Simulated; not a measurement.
# Mg: energies, forces and stress near the listed structure

How do energy, forces, pressure and gap of Mg change under random distortions, further strains and shifts, swapped elements, distortions that keep the symmetry? Each case is one self-consistent run.

Method: DFT PBE, scalar-relativistic, plane waves, PAW.

## (1) The structure to begin with

The structure is hexagonal, space group P6/mmm (No. 191). Conventional cell: a = 3.050 Å, b = 3.050 Å, c = 3.045 Å, α = 90.00°, β = 90.00°, γ = 120.00°. Around Mg (site symmetry 6/mmm) lie 8 Mg at 3.04 to 3.05 Å.

As a file:

```cif
data_structure
_symmetry_space_group_name_H-M 'P 1'
_symmetry_Int_Tables_number 1
_cell_length_a 3.0503
_cell_length_b 3.0503
_cell_length_c 3.0448
_cell_angle_alpha 90.000
_cell_angle_beta 90.000
_cell_angle_gamma 120.000
_cell_volume 24.53
loop_
_atom_site_label
_atom_site_type_symbol
_atom_site_fract_x
_atom_site_fract_y
_atom_site_fract_z
_atom_site_occupancy
Mg1 Mg 0.00000 0.00000 0.00000 1
```

The structure comes from the Materials Project (structure only).

## (2) Substitution of an element, cell strained: Mg → Ca, first probe

The change: Ca takes all sites of Mg, and lengths are scaled by 1.149 as a first guess of the size; strain xx, yy, zz, yz, xz, xy = -2.9, -2.9, -2.9, +0.0, +0.0, +0.0 %.

Input file input.yaml:

```yaml
crystal:
  lattice:
    - [3.4012491235, 0.0, 0.0]
    - [-1.7006245618, 2.9455681456, 0.0]
    - [0.0, 0.0, 3.3951584413]
  atoms:
    - { symbol: Ca, position: [0.0, 0.0, 0.0] }
basis:
  ecutwfc: 420
kpoints:
  mp_grid: { grid: [6, 6, 6] }
hamiltonian:
  xc: pbe
scf:
  occupations: { method: gaussian, width: 0.1 }
output:
  forces: true
  stress: true
  eigenvalues: true
```

Run with:

```console
$ dft run input.yaml --threads 1 --pin off --max-ram 1331MiB --backend cpu --events-out ev --progress --plain --runs-dir out
```

The program printed:

```text
[... 29 lines left out ...]
SCF 1 converged in 6 iterations: F = -1816.504773 eV  dr2 = 1.60e-10
SCF converged after 6 iterations
Free energy (F): -1816.504773 eV
Harris-Foulkes:  -1816.504773 eV  (|F-HF|=1.01e-10)
Internal energy: -1816.501507 eV  (E = F + TS)
E sigma→0 (E₀):  -1816.503140 eV
Entropy (-TS):   -0.003266 eV (-3.266 meV/atom)
Fermi energy:    6.574095 eV
--- Per-component energies (eV) ---
  E_band       = -156.617208
  E_kinetic    = 278.292865
  E_local      = -794.417245  (includes V_loc(G=0)·N_el)
  E_nonlocal   = 64.114845
  E_hartree    = 265.401562
  E_xc         = -136.915380
  E_vxc        = -170.764313  (∫ρ·V_xc dr)
  E_paw        = -858.405954  (= ΣΔE_a)
  E_vpaw       = -64.646133  (= ΣTr[D̂ρ^β])
  E_aug_tail   = -0.000006  (compensation charges beyond the density's cutoff)
  E_ewald      = -634.572195
  E_smearing   = -0.003266  (= −TS)
  E_closure    = -0.000000  (closes the sum)
  Σ components = -1816.504773   (vs F -1816.504773, Δ=0.00e0)
--- Forces (eV/Å), atoms counted from 1 ---
  atom   1  Ca    -0.00000000    -0.00000000     0.00000000
  max |Σ_I F_I| component: 4.11e-33 eV/Å
--- Stress (GPa, compression-positive) ---
        7.400259      -0.000000       0.000000
       -0.000000       7.400259      -0.000000
        0.000000      -0.000000      -1.038328
  P = ⅓ Tr σ = 4.5874 GPa (45.874 kbar)
--- Band table (eV; the first three rows and the last of 28) ---
  k-point 0: bands = ["-35.1567", "-15.9884", "-15.9884", "-15.9818", "2.2762", "7.4189", "9.1309", "9.1309", "11.4872"]
  k-point 1: bands = ["-35.1498", "-16.0583", "-15.9826", "-15.9826", "2.6918", "7.4424", "9.2131", "9.2131", "11.1671"]
  k-point 2: bands = ["-35.1357", "-16.2081", "-15.9709", "-15.9709", "3.8124", "6.9573", "9.3861", "9.3861", "10.6181"]
  k-point 27: bands = ["-35.0680", "-16.2464", "-16.2464", "-16.1931", "7.1355", "7.1355", "8.3822", "8.3822", "11.8264"]
```

Wall time 1.8 s (1 thread of an x86-64 CPU, shared host); peak memory 0.28 GiB.

## (3) One element swapped, cell strained: Mg → Ca

input.yaml, as its differences from that of step 2:

```diff
@@ -10,3 +10,3 @@
 kpoints:
-  mp_grid: { grid: [6, 6, 6] }
+  mp_grid: { grid: [15, 15, 12] }
 hamiltonian:
```

Run with:

```console
$ dft run input.yaml --threads 1 --pin off --max-ram 1331MiB --backend cpu --events-out ev --progress --plain --runs-dir out
```

The program printed, cut to the lines that bear on the results:

```text
Warning: RAYON_NUM_THREADS=1 ignored (pool sized by the plan → 1); use --threads N
[...]
Pseudopotentials: kind: paw
Pseudopotential: Ca, paw, valence charge 10, recommended cutoff 420 eV (normal), Ca.paw
Functional definition: PBE
[...]
Crystal: 1 atoms, lattice volume = 34.015 Å³
Basis set: ecut = 420 eV, 671 PW (Γ), exchange–correlation on 48×48×48 points (8 copies of the dense FFT grid, shifted against one another)
Bands: 9, of which v1, the nominal top of the filled ones, is band 5 counted from 1 (4 counted from 0)
Symmetry: 24 space group operations
Space group: P6/mmm (ITA 191), of the structure as read, at distance tolerance 3.2e-5 Å
k-points: 189 of 2700
[...]
SCF iter   1: F=—  HF=-1816.483518 eV  |F-HF|=—  |Δ(HF+E_count)|=         —  Δρ=2.03e-3  dr2=2.74e-3  ethr=1.77e-3  ⟨swp⟩=6.0  Hψ=13785  notcnv=0
[...]
SCF iter   6: F=-1816.482823 eV  HF=-1816.482823 eV  |F-HF|=4.52e-10  |Δ(HF+E_count)|=  8.90e-10  Δρ=1.71e-6  dr2=2.55e-10  ethr=5.05e-10  ⟨swp⟩=2.2  Hψ=6071  notcnv=0
[...]
SCF converged after 6 iterations
Free energy (F): -1816.482823 eV
[...]
E sigma→0 (E₀):  -1816.480913 eV
Entropy (-TS):   -0.003819 eV (-3.819 meV/atom)
Fermi energy:    6.560377 eV
[...]
--- Forces (eV/Å), atoms counted from 1 ---
  atom   1  Ca     0.00000000    -0.00000000     0.00000000
[...]
--- Stress (GPa, compression-positive) ---
        7.582957      -0.000000       0.000000
       -0.000000       7.582957      -0.000000
        0.000000      -0.000000      -0.483542
  P = ⅓ Tr σ = 4.8941 GPa (48.941 kbar)
--- Band table (eV; the first three rows and the last of 189) ---
  k-point 0: bands = ["-35.1451", "-15.9760", "-15.9742", "-15.9742", "2.2749", "7.4175", "9.1429", "9.1429", "11.4957"]
[...]
```

Wall time 7.3 s (1 thread of an x86-64 CPU, shared host); peak memory 0.35 GiB.

## (4) A random distortion, cell strained

The change: strain xx, yy, zz, yz, xz, xy = -0.5, -1.3, -0.1, -0.5, -0.4, -1.0 %.

Input file input.yaml:

```yaml
crystal:
  lattice:
    - [3.0360854034, -0.030502998, -0.0113776183]
    - [-1.5444590729, 2.6218076745, -0.0064627216]
    - [-0.0113572441, -0.0140062528, 3.0427061837]
  atoms:
    - { symbol: Mg, position: [0.0, 0.0, 0.0] }
basis:
  ecutwfc: 420
kpoints:
  mp_grid: { grid: [14, 14, 12] }
hamiltonian:
  xc: pbe
scf:
  occupations: { method: gaussian, width: 0.1 }
output:
  forces: true
  stress: true
  eigenvalues: true
```

Run with:

```console
$ dft run input.yaml --threads 1 --pin off --max-ram 1331MiB --backend cpu --events-out ev --progress --plain --runs-dir out
```

The program printed, cut to the lines that bear on the results:

```text
Warning: RAYON_NUM_THREADS=1 ignored (pool sized by the plan → 1); use --threads N
[...]
[... 1 set-up line as earlier in the session ...]
Pseudopotential: Mg, paw, valence charge 10, recommended cutoff 420 eV (normal), Mg.paw
[... 1 set-up line as earlier in the session ...]
[...]
Crystal: 1 atoms, lattice volume = 24.076 Å³
Basis set: ecut = 420 eV, 453 PW (Γ), exchange–correlation on 48×48×48 points (8 copies of the dense FFT grid, shifted against one another)
Bands: 9, of which v1, the nominal top of the filled ones, is band 5 counted from 1 (4 counted from 0)
Symmetry: 2 space group operations
Space group: P-1 (ITA 2), of the structure as read, at distance tolerance 2.9e-5 Å
k-points: 1180 of 2352
[...]
SCF iter   1: F=—  HF=-1923.565190 eV  |F-HF|=—  |Δ(HF+E_count)|=         —  Δρ=1.08e-3  dr2=4.01e-4  ethr=1.77e-3  ⟨swp⟩=5.8  Hψ=75728  notcnv=0
[...]
SCF iter   6: F=-1923.565263 eV  HF=-1923.565263 eV  |F-HF|=7.22e-10  |Δ(HF+E_count)|=   1.45e-8  Δρ=2.32e-6  dr2=6.01e-10  ethr=2.22e-10  ⟨swp⟩=2.1  Hψ=33976  notcnv=0
[...]
SCF converged after 6 iterations
Free energy (F): -1923.565263 eV
[...]
E sigma→0 (E₀):  -1923.563940 eV
Entropy (-TS):   -0.002646 eV (-2.646 meV/atom)
Fermi energy:    5.273928 eV
[...]
--- Forces (eV/Å), atoms counted from 1 ---
  atom   1  Mg     0.00000000     0.00000000     0.00000000
[...]
--- Stress (GPa, compression-positive) ---
        2.120289       0.573563      -0.196815
        0.573563       2.668520      -0.239637
       -0.196815      -0.239636       1.224971
  P = ⅓ Tr σ = 2.0046 GPa (20.046 kbar)
--- Band table (eV; the first three rows and the last of 1180) ---
  k-point 0: bands = ["-70.8283", "-37.5851", "-37.5529", "-37.5512", "-1.4861", "13.1948", "13.9125", "17.7071", "18.2800"]
[...]
```

Wall time 31 s (1 thread of an x86-64 CPU, shared host); peak memory 0.55 GiB.

## (5) A change within the space group

What differs from the listed cell: strain xx, yy, zz, yz, xz, xy = +6.9, +6.9, -2.1, +0.0, +0.0, +0.0 %.

Input file input.yaml:

```yaml
crystal:
  lattice:
    - [3.2597943908, 0.0, 0.0]
    - [-1.6298971955, 2.8230647536, 0.0]
    - [0.0, 0.0, 2.979921633]
  atoms:
    - { symbol: Mg, position: [0.0, 0.0, 0.0] }
basis:
  ecutwfc: 420
kpoints:
  mp_grid: { grid: [15, 15, 14] }
hamiltonian:
  xc: pbe
scf:
  occupations: { method: gaussian, width: 0.1 }
output:
  forces: true
  stress: true
  eigenvalues: true
  populations: true
```

Run with:

```console
$ dft run input.yaml --threads 1 --pin off --max-ram 1331MiB --backend cpu --events-out ev --progress --plain --runs-dir out
```

The program printed, cut to the lines that bear on the results:

```text
Warning: RAYON_NUM_THREADS=1 ignored (pool sized by the plan → 1); use --threads N
[...]
[... 3 set-up lines as earlier in the session ...]
[...]
Crystal: 1 atoms, lattice volume = 27.423 Å³
Basis set: ecut = 420 eV, 549 PW (Γ), exchange–correlation on 48×48×40 points (8 copies of the dense FFT grid, shifted against one another)
Bands: 9, of which v1, the nominal top of the filled ones, is band 5 counted from 1 (4 counted from 0)
[... 1 set-up line as earlier in the session ...]
Space group: P6/mmm (ITA 191), of the structure as read, at distance tolerance 3.0e-5 Å
k-points: 216 of 3150
[...]
SCF iter   1: F=—  HF=-1923.538414 eV  |F-HF|=—  |Δ(HF+E_count)|=         —  Δρ=7.18e-4  dr2=2.03e-4  ethr=1.77e-3  ⟨swp⟩=5.7  Hψ=13819  notcnv=0
[...]
SCF iter   6: F=-1923.538520 eV  HF=-1923.538520 eV  |F-HF|=2.43e-11  |Δ(HF+E_count)|=   5.94e-9  Δρ=6.03e-7  dr2=3.90e-11  ethr=1.15e-10  ⟨swp⟩=1.5  Hψ=6155  notcnv=0
[...]
SCF converged after 6 iterations
Free energy (F): -1923.538520 eV
[...]
E sigma→0 (E₀):  -1923.537244 eV
Entropy (-TS):   -0.002553 eV (-2.553 meV/atom)
Fermi energy:    4.276893 eV
[...]
--- Forces (eV/Å), atoms counted from 1 ---
  atom   1  Mg    -0.00000000     0.00000000     0.00000000
[...]
--- Stress (GPa, compression-positive) ---
       -3.441590      -0.000000       0.000000
        0.000000      -3.441590       0.000000
        0.000000       0.000000       1.914263
  P = ⅓ Tr σ = -1.6563 GPa (-16.563 kbar)
--- Band table (eV; the first three rows and the last of 216) ---
  k-point 0: bands = ["-71.9817", "-38.7313", "-38.7222", "-38.7222", "-1.9269", "12.7595", "14.1934", "15.3385", "15.3385"]
[...]
--- Löwdin populations: 1 site ---
  site symbol       q [e]
     0     Mg      9.5186
  spilling = 0.048144 (of n_electrons = 10.000000)
```

It took 7.8 s on 1 thread of an x86-64 CPU, shared host; peak memory 0.34 GiB.

Site by site:

```csv
atom,Löwdin electrons
Mg1,9.52
```

The Löwdin counts miss 0.48 of the 10 electrons, which the atomic orbitals do not span, so they are no charges.

## (6) A change within the space group

Against the listed cell: strain xx, yy, zz, yz, xz, xy = -6.0, -6.0, +3.0, +0.0, +0.0, +0.0 %.

input.yaml, as its differences from that of step 5:

```diff
@@ -2,5 +2,5 @@
   lattice:
-    - [3.2597943908, 0.0, 0.0]
-    - [-1.6298971955, 2.8230647536, 0.0]
-    - [0.0, 0.0, 2.979921633]
+    - [2.8660921955, 0.0, 0.0]
+    - [-1.4330460978, 2.4821086509, 0.0]
+    - [0.0, 0.0, 3.1349952104]
   atoms:
```

Run with:

```console
$ dft run input.yaml --threads 1 --pin off --max-ram 1331MiB --backend cpu --events-out ev --progress --plain --runs-dir out
```

The program printed, cut to the lines that bear on the results:

```text
Warning: RAYON_NUM_THREADS=1 ignored (pool sized by the plan → 1); use --threads N
[...]
[... 3 set-up lines as earlier in the session ...]
[...]
Crystal: 1 atoms, lattice volume = 22.302 Å³
Basis set: ecut = 420 eV, 443 PW (Γ), exchange–correlation on 40×40×48 points (8 copies of the dense FFT grid, shifted against one another)
Bands: 9, of which v1, the nominal top of the filled ones, is band 5 counted from 1 (4 counted from 0)
[... 1 set-up line as earlier in the session ...]
Space group: P6/mmm (ITA 191), of the structure as read, at distance tolerance 2.8e-5 Å
k-points: 216 of 3150
[...]
SCF iter   1: F=—  HF=-1923.474940 eV  |F-HF|=—  |Δ(HF+E_count)|=         —  Δρ=1.74e-3  dr2=1.15e-3  ethr=1.77e-3  ⟨swp⟩=5.6  Hψ=13711  notcnv=0
[...]
SCF iter   6: F=-1923.474933 eV  HF=-1923.474933 eV  |F-HF|=5.43e-11  |Δ(HF+E_count)|=  5.18e-11  Δρ=5.53e-7  dr2=4.94e-11  ethr=5.36e-11  ⟨swp⟩=2.2  Hψ=6304  notcnv=0
[...]
SCF converged after 6 iterations
Free energy (F): -1923.474933 eV
[...]
E sigma→0 (E₀):  -1923.473748 eV
Entropy (-TS):   -0.002370 eV (-2.370 meV/atom)
Fermi energy:    5.837111 eV
[...]
--- Forces (eV/Å), atoms counted from 1 ---
  atom   1  Mg     0.00000000    -0.00000000     0.00000000
[...]
--- Stress (GPa, compression-positive) ---
        9.966529       0.000000       0.000000
        0.000000       9.966529       0.000000
        0.000000       0.000000      -0.132607
  P = ⅓ Tr σ = 6.6002 GPa (66.002 kbar)
--- Band table (eV; the first three rows and the last of 216) ---
  k-point 0: bands = ["-70.0928", "-36.8501", "-36.7987", "-36.7987", "-1.2003", "12.9949", "13.2298", "19.9914", "19.9914"]
[...]
--- Löwdin populations: 1 site ---
  site symbol       q [e]
     0     Mg      9.4637
  spilling = 0.053629 (of n_electrons = 10.000000)
```

Wall time 5.9 s (1 thread of an x86-64 CPU, shared host); peak memory 0.33 GiB.

Per atom:

| atom | Löwdin electrons |
| --- | --- |
| Mg1 | 9.46 |

The Löwdin counts miss 0.54 of the 10 electrons, which the atomic orbitals do not span, so they are no charges.

[end of part 1 of 2]
